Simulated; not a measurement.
# CuF2 (P2_1/c): probes of nuclei, edges and cores, part 3 of 4

Aim: for CuF2 (P2_1/c) in the cell below, make these runs: field gradients and densities at the nuclei; the cell as listed in the source, atoms relaxed; band edges over the zone; levels beside the band edges.

DFT r²SCAN, scalar-relativistic, plane waves, PAW. Earlier steps stand in the parts before. The runs add the D3(BJ) dispersion term to the functional named.

**4. Band edges over the zone**

File input.yaml:

```yaml
crystal:
  lattice:
    - [2.7442860854, 0.0, -4.5257564738]
    - [0.0, 4.5149765422, 0.0]
    - [3.8838180245, 0.0, 4.5788439631]
  atoms:
    - { symbol: Cu, position: [0.0, 0.0, 0.0], spin: 0.82 }
    - { symbol: Cu, position: [-0.5, 0.5, 0.0], spin: -0.82 }
    - { symbol: F, position: [-0.1648057771, 0.3019933552, 0.124951445] }
    - { symbol: F, position: [0.1648057771, 0.8019933552, 0.375048555] }
    - { symbol: F, position: [-0.3351942239, 0.6980066442, 0.3750485552] }
    - { symbol: F, position: [-0.6648057761, 0.1980066442, 0.1249514448] }
    - { symbol: Cu, position: [0.5, 0.0, 0.5], spin: -0.82 }
    - { symbol: Cu, position: [0.0, 0.5, 0.5], spin: 0.82 }
    - { symbol: F, position: [0.3351942239, 0.3019933558, 0.6249514448] }
    - { symbol: F, position: [0.6648057761, 0.8019933558, 0.8750485552] }
    - { symbol: F, position: [0.1648057771, 0.6980066448, 0.875048555] }
    - { symbol: F, position: [-0.1648057771, 0.1980066448, 0.624951445] }
basis:
  ecutwfc: 500
  ecutrho_ratio: 4
kpoints:
  mp_grid: { grid: [6, 6, 4] }
  band_path: { path: [VBM, CBM], npoints: 2 }
hamiltonian:
  xc: r2scan
  dispersion: d3bj
scf:
  occupations: { method: gaussian, width: 0.05 }
output:
  forces: true
  stress: true
  eigenvalues: true
  populations: true
magnetization:
  spin_polarized: true
checkpoint:
  read: start.run
  write: ck
  compress: false
  write_wavefunctions: false
  write_every: 100000
```

The run starts from a saved state of the same cell, the folder start.run.

Command:

```console
$ dft run input.yaml --threads 8 --pin off --max-ram 22528MiB --backend cpu --events-out ev --progress --plain --runs-dir out
```

The log of the run:

```text
Warning: the engine holds no damping parameters fitted to this dispersion correction and functional, so the run takes those fitted to r2scan beside the three-body term, which d3bj leaves out (hamiltonian.dispersion, under Limitations)
Warning: RAYON_NUM_THREADS=8 ignored (pool sized by the plan → 8); use --threads N
Engine: dft, x86_64-unknown-linux-gnu
Pseudopotentials: kind: paw
Pseudopotential: Cu, paw, valence charge 19, recommended cutoff 500 eV (meta_gga), Cu.paw
Pseudopotential: F, paw, valence charge 7, recommended cutoff 500 eV (meta_gga), F.paw
Functional definition: r2SCAN
  parameter k0 = 0.174
  parameter k1 = 0.065
  parameter a1 = 4.9479
  exchange = r2scan_x(k0 = k0, k1 = k1, a1 = a1)
  correlation = r2scan_c
Crystal: 12 atoms, lattice volume = 136.094 Å³
Basis set: ecut = 500 eV, 3457 PW (Γ), exchange–correlation on 160×144×180 points (64 copies of the dense FFT grid, shifted against one another)
Bands: 82, of which v1, the nominal top of the filled ones, is band 66 counted from 1 (65 counted from 0)
Symmetry: 4 space group operations
Space group: P21/c (ITA 14), of the structure as read, at distance tolerance 5.1e-5 Å
Magnetic group: BNS 14.80 (UNI 87), of the structure as read, at distance tolerance 5.1e-5 Å
k-points: 56 of 144
Non-local potential: Cu, projectors of the file, l = 0: 3, l = 1: 2, l = 2: 3, l = 3: 1
Non-local potential: F, projectors of the file, l = 0: 2, l = 1: 2, l = 2: 1
PAW form: soft (Blöchl's): semilocal exchange-correlation on the pseudo side does not see the compensation charge
PAW frozen core: Cu, regenerated for the run's functional (the file was generated under x = pbe(κ = 0.804, μ = 0.2195149727645171), c = pbe(β = 0.06672455060314922))
PAW frozen core: F, regenerated for the run's functional (the file was generated under x = pbe(κ = 0.804, μ = 0.2195149727645171), c = pbe(β = 0.06672455060314922))
PAW one-centre angular grid: Cu, 590 points (default); XC on 160 Gauss nodes
PAW one-centre angular grid: F, 302 points (default); XC on 160 Gauss nodes
Initial density: read from a saved state, or passed on in memory by an earlier SCF of this step, an earlier step, the calling program or the single point that the run made first
Stability of the state it starts from, as read at its close in the collinear treatment: not read, because the mixer in use, unlike msr1, does not test its closes by its own steps (another_mixer); its run was given moments
Starting moments: Σ|m| = 3.28 μB on 4 of 12 sites; this step starts from the density that it was given
Initial wavefunctions: pseudopotential atomic-orbital guess
Functional: x = r2scan, c = r2scan; τ floored in thin density (d = 2e-4 eV/Å³)
the translation (0.5, 0, 0.5) carries every atom to within crystal.symmetry.tolerance of an atom of its element with the starting moment reversed, but both spin channels are solved: the run starts from a saved state that isn't shown to keep it, or this solve from the single point that its walk made first
iter 1 solved again at ethr=2.10e-7 eV; its pass at ethr=3.10e-3 eV (dr2=2.77e-4 eV) is discarded
SCF iter   1: F=—  HF=-33002.633127 eV  |F-HF|=—  |Δ(HF+E_count)|=         —  Δρ=4.04e-7 (↑4.04e-7 ↓3.96e-7)  dr2=3.36e-10  dr2_τ=2.21e-11  dr2_m=8.15e-12  M=0.000 μB ∫|m|=3.721 μB  β_m=0.30  ethr=2.10e-7  ⟨swp⟩=3.1  Hψ=55907  notcnv=0
eigensolver tolerance schedule: the retry pair's looser diagonalisation over-reported the residual by 824282.14 of it (diagonalisation noise at an unbounded share of the residual, at the tolerance the schedule requests for it); recorded, not acted on — ethr = c·dr2/N_el stays at c = 1.0e-1
preconditioner: auto → Resta (q_TF=auto, 2.714 Å⁻¹)  ε∞=4.6  [insulator: Δε(μ)=1.341 eV  Ē_g=16.734 eV  σ=0.050 eV  W_gap=1.00  n_scr=42 (ndim 8)  ℏωp=31.8 eV  f_vac=0.178  D(μ)=0.00/eV (n_scr^D=0)  ε∞_Penn≈4.6]
spin=Collinear: Resta preconditioning applied to the charge; magnetization (m = ρ↑ − ρ↓) channel mixes plain (no charge-response kernel on spin).
SCF iter   2: F=—  HF=-33002.633127 eV  |F-HF|=—  |Δ(HF+E_count)|=   2.53e-7  Δρ=1.94e-7 (↑1.94e-7 ↓1.94e-7)  dr2=7.78e-11  dr2_τ=2.00e-11  dr2_m=1.92e-12  M=0.000 μB ∫|m|=3.721 μB  β_m=0.30  ethr=1.00e-12  ⟨swp⟩=6.2  Hψ=35463  notcnv=0  κ⁻¹=1.0e0(r=1)
SCF iter   3: F=-33002.633127 eV  HF=-33002.633127 eV  |F-HF|=2.18e-11  |Δ(HF+E_count)|=  2.18e-11  Δρ=1.07e-7 (↑1.07e-7 ↓1.07e-7)  dr2=1.63e-11  dr2_τ=2.36e-12  dr2_m=1.86e-12  M=0.000 μB ∫|m|=3.721 μB  ethr=1.00e-12  ⟨swp⟩=1.0  Hψ=18816  notcnv=0
SCF 1 converged in 3 iterations: F = -33002.633127 eV  dr2 = 1.63e-11
this state was not tested for a lower state beside it, because the mixer in use, unlike msr1, does not test its closes by its own steps (another_mixer; see scf.mixing.algorithm and scf.lower_state_search)
NSCF: frozen V_eff on 80 k-points
the translation (0.5, 0, 0.5) carries every atom to within crystal.symmetry.tolerance of an atom of its element with the starting moment reversed, but both spin channels are solved: the SCF whose density it solves on was not solved under it
NSCF: frozen V_eff on 80 k-points
the translation (0.5, 0, 0.5) carries every atom to within crystal.symmetry.tolerance of an atom of its element with the starting moment reversed, but both spin channels are solved: the SCF whose density it solves on was not solved under it
NSCF: frozen V_eff on 80 k-points
the translation (0.5, 0, 0.5) carries every atom to within crystal.symmetry.tolerance of an atom of its element with the starting moment reversed, but both spin channels are solved: the SCF whose density it solves on was not solved under it
NSCF: frozen V_eff on 80 k-points
the translation (0.5, 0, 0.5) carries every atom to within crystal.symmetry.tolerance of an atom of its element with the starting moment reversed, but both spin channels are solved: the SCF whose density it solves on was not solved under it
NSCF: frozen V_eff on 74 k-points
the translation (0.5, 0, 0.5) carries every atom to within crystal.symmetry.tolerance of an atom of its element with the starting moment reversed, but both spin channels are solved: the SCF whose density it solves on was not solved under it
NSCF: frozen V_eff on 23 k-points
the translation (0.5, 0, 0.5) carries every atom to within crystal.symmetry.tolerance of an atom of its element with the starting moment reversed, but both spin channels are solved: the SCF whose density it solves on was not solved under it
NSCF: frozen V_eff on 10 k-points
the translation (0.5, 0, 0.5) carries every atom to within crystal.symmetry.tolerance of an atom of its element with the starting moment reversed, but both spin channels are solved: the SCF whose density it solves on was not solved under it
NSCF: frozen V_eff on 18 k-points
the translation (0.5, 0, 0.5) carries every atom to within crystal.symmetry.tolerance of an atom of its element with the starting moment reversed, but both spin channels are solved: the SCF whose density it solves on was not solved under it
NSCF: frozen V_eff on 3 k-points
the translation (0.5, 0, 0.5) carries every atom to within crystal.symmetry.tolerance of an atom of its element with the starting moment reversed, but both spin channels are solved: the SCF whose density it solves on was not solved under it
NSCF: frozen V_eff on 11 k-points
the translation (0.5, 0, 0.5) carries every atom to within crystal.symmetry.tolerance of an atom of its element with the starting moment reversed, but both spin channels are solved: the SCF whose density it solves on was not solved under it
NSCF: frozen V_eff on 3 k-points
the translation (0.5, 0, 0.5) carries every atom to within crystal.symmetry.tolerance of an atom of its element with the starting moment reversed, but both spin channels are solved: the SCF whose density it solves on was not solved under it
NSCF: frozen V_eff on 3 k-points
the translation (0.5, 0, 0.5) carries every atom to within crystal.symmetry.tolerance of an atom of its element with the starting moment reversed, but both spin channels are solved: the SCF whose density it solves on was not solved under it
SCF converged after 3 iterations
Magnetization: 0.0000 μB (66.0000 up, 66.0000 down)
Absolute magnetization: 3.6811 μB (∫|ρ↑−ρ↓|, with the PAW one-centre terms)
Spin contamination: 1.8665 ħ² per cell (⟨S²⟩ above its minimum at these occupations)
Per-site moments (μB) at R_I (Å): [(0.743114816379327, 0.7823742318877246), (-0.7431148179586117, 0.7823742311453735), (-0.0003239576694596891, 0.7823742318877246), (-0.0003239576694594787, 0.7823742318877246), (0.0003239576803012024, 0.7823742311453735), (0.00032395768030131706, 0.7823742311453735), (-0.7431148179586123, 0.7823742311453734), (0.743114816379325, 0.7823742318877246), (0.0003239576803011371, 0.7823742311453734), (0.00032395768030126247, 0.7823742311453736), (-0.000323957669459413, 0.7823742318877247), (-0.0003239576694594639, 0.7823742318877247)]
Free energy (F): -33002.633127 eV
Harris-Foulkes:  -33002.633127 eV  (|F-HF|=2.18e-11)
Internal energy: -33002.633127 eV  (E = F + TS)
E sigma→0 (E₀):  -33002.633127 eV
Fermi energy:    6.599080 eV
--- Per-component energies (eV) ---
  E_band       = -2538.134691
  E_kinetic    = 2838.347820
  E_local      = -25227.494269  (includes V_loc(G=0)·N_el)
  E_nonlocal   = 2166.728012
  E_hartree    = 10743.804940
  E_xc         = -959.295807
  E_vxc        = -1409.394821  (∫ρ·V_xc dr)
  E_paw        = -8326.400115  (= ΣΔE_a)
  E_vpaw       = -2493.909556  (= ΣTr[D̂ρ^β])
  E_aug_tail   = 0.009063  (compensation charges beyond the density's cutoff)
  E_vtau       = 99.969692  (kinetic-family band-sum trace: ∫τ·v_τ [+ j·A + Jᵃ·Aᵃ] dr)
  E_ewald      = -14236.039839
  E_disp       = -0.837369  (pairwise vdW)
  E_core_change = -1.455564  (= ΣΔE_core)
  E_smearing   = -0.000000  (= −TS)
  E_closure    = 0.000000  (closes the sum)
  Σ components = -33002.633127   (vs F -33002.633127, Δ=0.00e0)
--- Forces (eV/Å), atoms counted from 1 ---
  atom   1  Cu     0.00000000     0.00000000     0.00000000
  atom   2  Cu     0.00000000     0.00000000     0.00000000
  atom   3  F      0.00160412     0.00030182     0.00004942
  atom   4  F     -0.00160412     0.00030182    -0.00004942
  atom   5  F     -0.00160411    -0.00030182    -0.00004945
  atom   6  F      0.00160411    -0.00030182     0.00004945
  atom   7  Cu     0.00000000     0.00000000    -0.00000000
  atom   8  Cu     0.00000000     0.00000000     0.00000000
  atom   9  F      0.00160411     0.00030182     0.00004945
  atom  10  F     -0.00160411     0.00030182    -0.00004945
  atom  11  F     -0.00160412    -0.00030182    -0.00004942
  atom  12  F      0.00160412    -0.00030182     0.00004942
  max |Σ_I F_I| component: 5.42e-20 eV/Å
--- Stress (GPa, compression-positive) ---
        0.021380      -0.000000      -0.011758
       -0.000000       0.013579      -0.000000
       -0.011703      -0.000000       0.015864
  P = ⅓ Tr σ = 0.0169 GPa (0.169 kbar)
--- Band table (eV; the first three rows and the last of 112) ---
  k-point 0 ↑: bands = ["-110.6947", "-110.6947", "-109.2643", "-109.2643", "-67.0711", "-67.0711", "-66.9748", "-66.9747", "-65.4278", "-65.4277", "-65.2033", "-65.2032", "-65.1885", "-65.1885", "-64.9943", "-64.9942", "-18.6774", "-18.1931", "-18.0536", "-18.0267", "-17.9115", "-17.8898", "-17.8270", "-17.8210", "-1.5247", "-0.9170", "-0.6497", "-0.3722", "0.1112", "0.1197", "0.2240", "0.2530", "0.4426", "0.6215", "0.7745", "0.9216", "0.9410", "1.0210", "1.4944", "1.5021", "1.5853", "2.3739", "2.4933", "2.5480", "2.7326", "2.8324", "2.8371", "3.0074", "3.3802", "3.3924", "3.7382", "3.8302", "3.8323", "3.9532", "4.0426", "4.1381", "4.3451", "4.4923", "4.5263", "4.5471", "4.7110", "4.8470", "4.9480", "5.4988", "5.7177", "5.9291", "7.6802", "7.7147", "9.9392", "14.7964", "15.3297", "15.5026", "15.6021", "16.2085", "16.4683", "16.6059", "19.0261", "19.5088", "20.2299", "20.4531", "20.6638", "20.7416"]
  k-point 1 ↑: bands = ["-110.6947", "-110.6947", "-109.2643", "-109.2643", "-67.0711", "-67.0711", "-66.9748", "-66.9747", "-65.4278", "-65.4277", "-65.2033", "-65.2032", "-65.1885", "-65.1885", "-64.9943", "-64.9942", "-18.6255", "-18.3113", "-18.0141", "-17.9834", "-17.9355", "-17.8958", "-17.8220", "-17.8150", "-1.4114", "-0.9391", "-0.6304", "-0.4111", "-0.0026", "0.1355", "0.1826", "0.5034", "0.5552", "0.5664", "0.5864", "1.0361", "1.0690", "1.1007", "1.3462", "1.5445", "1.5635", "2.0962", "2.4202", "2.4858", "2.6911", "2.6932", "2.7773", "2.9908", "3.3997", "3.4034", "3.8038", "3.8717", "3.8901", "3.9791", "4.1073", "4.1851", "4.3918", "4.5202", "4.5521", "4.5733", "4.8247", "4.8260", "4.9977", "5.3317", "5.6384", "5.8172", "7.6692", "7.6921", "10.4536", "13.4482", "15.6655", "15.7376", "16.0356", "16.5321", "16.8497", "17.0405", "18.7424", "19.5147", "19.7937", "19.9190", "20.2179", "20.6044"]
  k-point 2 ↑: bands = ["-110.6947", "-110.6947", "-109.2643", "-109.2643", "-67.0711", "-67.0711", "-66.9748", "-66.9748", "-65.4277", "-65.4277", "-65.2032", "-65.2032", "-65.1885", "-65.1885", "-64.9943", "-64.9943", "-18.4873", "-18.4873", "-17.9794", "-17.9794", "-17.9216", "-17.9216", "-17.8140", "-17.8140", "-1.1424", "-1.1424", "-0.5309", "-0.5309", "0.0391", "0.0391", "0.3179", "0.3179", "0.5403", "0.5403", "1.0503", "1.0503", "1.2950", "1.2950", "1.3397", "1.3397", "1.4484", "1.4484", "2.5184", "2.5184", "2.5393", "2.5393", "2.8839", "2.8839", "3.4121", "3.4121", "3.8734", "3.8734", "3.9654", "3.9654", "4.2006", "4.2006", "4.4607", "4.4607", "4.6474", "4.6474", "4.9156", "4.9156", "5.0620", "5.0620", "5.6056", "5.6056", "7.6644", "7.6644", "11.7735", "11.7735", "15.8906", "15.8906", "16.5682", "16.5682", "17.4016", "17.4016", "18.8494", "18.8494", "19.4647", "19.4647", "20.1154", "20.1154"]
  k-point 55 ↓: bands = ["-110.6947", "-110.6947", "-109.2643", "-109.2643", "-67.0711", "-67.0711", "-66.9748", "-66.9748", "-65.4277", "-65.4277", "-65.2032", "-65.2032", "-65.1885", "-65.1885", "-64.9943", "-64.9943", "-18.2087", "-18.2087", "-18.0543", "-18.0543", "-17.9981", "-17.9981", "-17.9588", "-17.9588", "-1.1465", "-1.1465", "-0.6368", "-0.6368", "0.1962", "0.1962", "0.3857", "0.3857", "0.7704", "0.7704", "1.0256", "1.0256", "1.2520", "1.2520", "1.6799", "1.6799", "1.8236", "1.8236", "1.9104", "1.9104", "2.2647", "2.2647", "2.5662", "2.5662", "3.6379", "3.6379", "3.7597", "3.7597", "3.9361", "3.9361", "4.1169", "4.1169", "4.4307", "4.4307", "4.5112", "4.5112", "4.8138", "4.8138", "5.2090", "5.2090", "5.7972", "5.7972", "7.3932", "7.3932", "13.9956", "13.9956", "14.8902", "14.8902", "15.5628", "15.5628", "16.0255", "16.0255", "19.8413", "19.8413", "19.9683", "19.9683", "20.6590", "20.6590"]
--- Löwdin populations: 12 sites ---
  site symbol       q [e]    m [muB]
     0     Cu     17.5974     0.7016
     1     Cu     17.5974    -0.7016
     2      F      7.6331     0.0013
     3      F      7.6331     0.0013
     4      F      7.6331    -0.0013
     5      F      7.6331    -0.0013
     6     Cu     17.5974    -0.7016
     7     Cu     17.5974     0.7016
     8      F      7.6331    -0.0013
     9      F      7.6331    -0.0013
    10      F      7.6331     0.0013
    11      F      7.6331     0.0013
  spilling = 0.004133 (of n_electrons = 132.000000)
```

Run time: 1.9 min. Hardware: 8 threads of Intel Xeon at 2.50GHz (Skylake/Cascade Lake), shared host; peak memory 1.9 GiB.

In short: volume 11.341 Å³/atom, pressure 0.02 GPa, gap on the mesh 1.34 eV, moments in the atoms' spheres Cu 0.74, -0.74 μB.

(Part 3 of 4 ends here.)
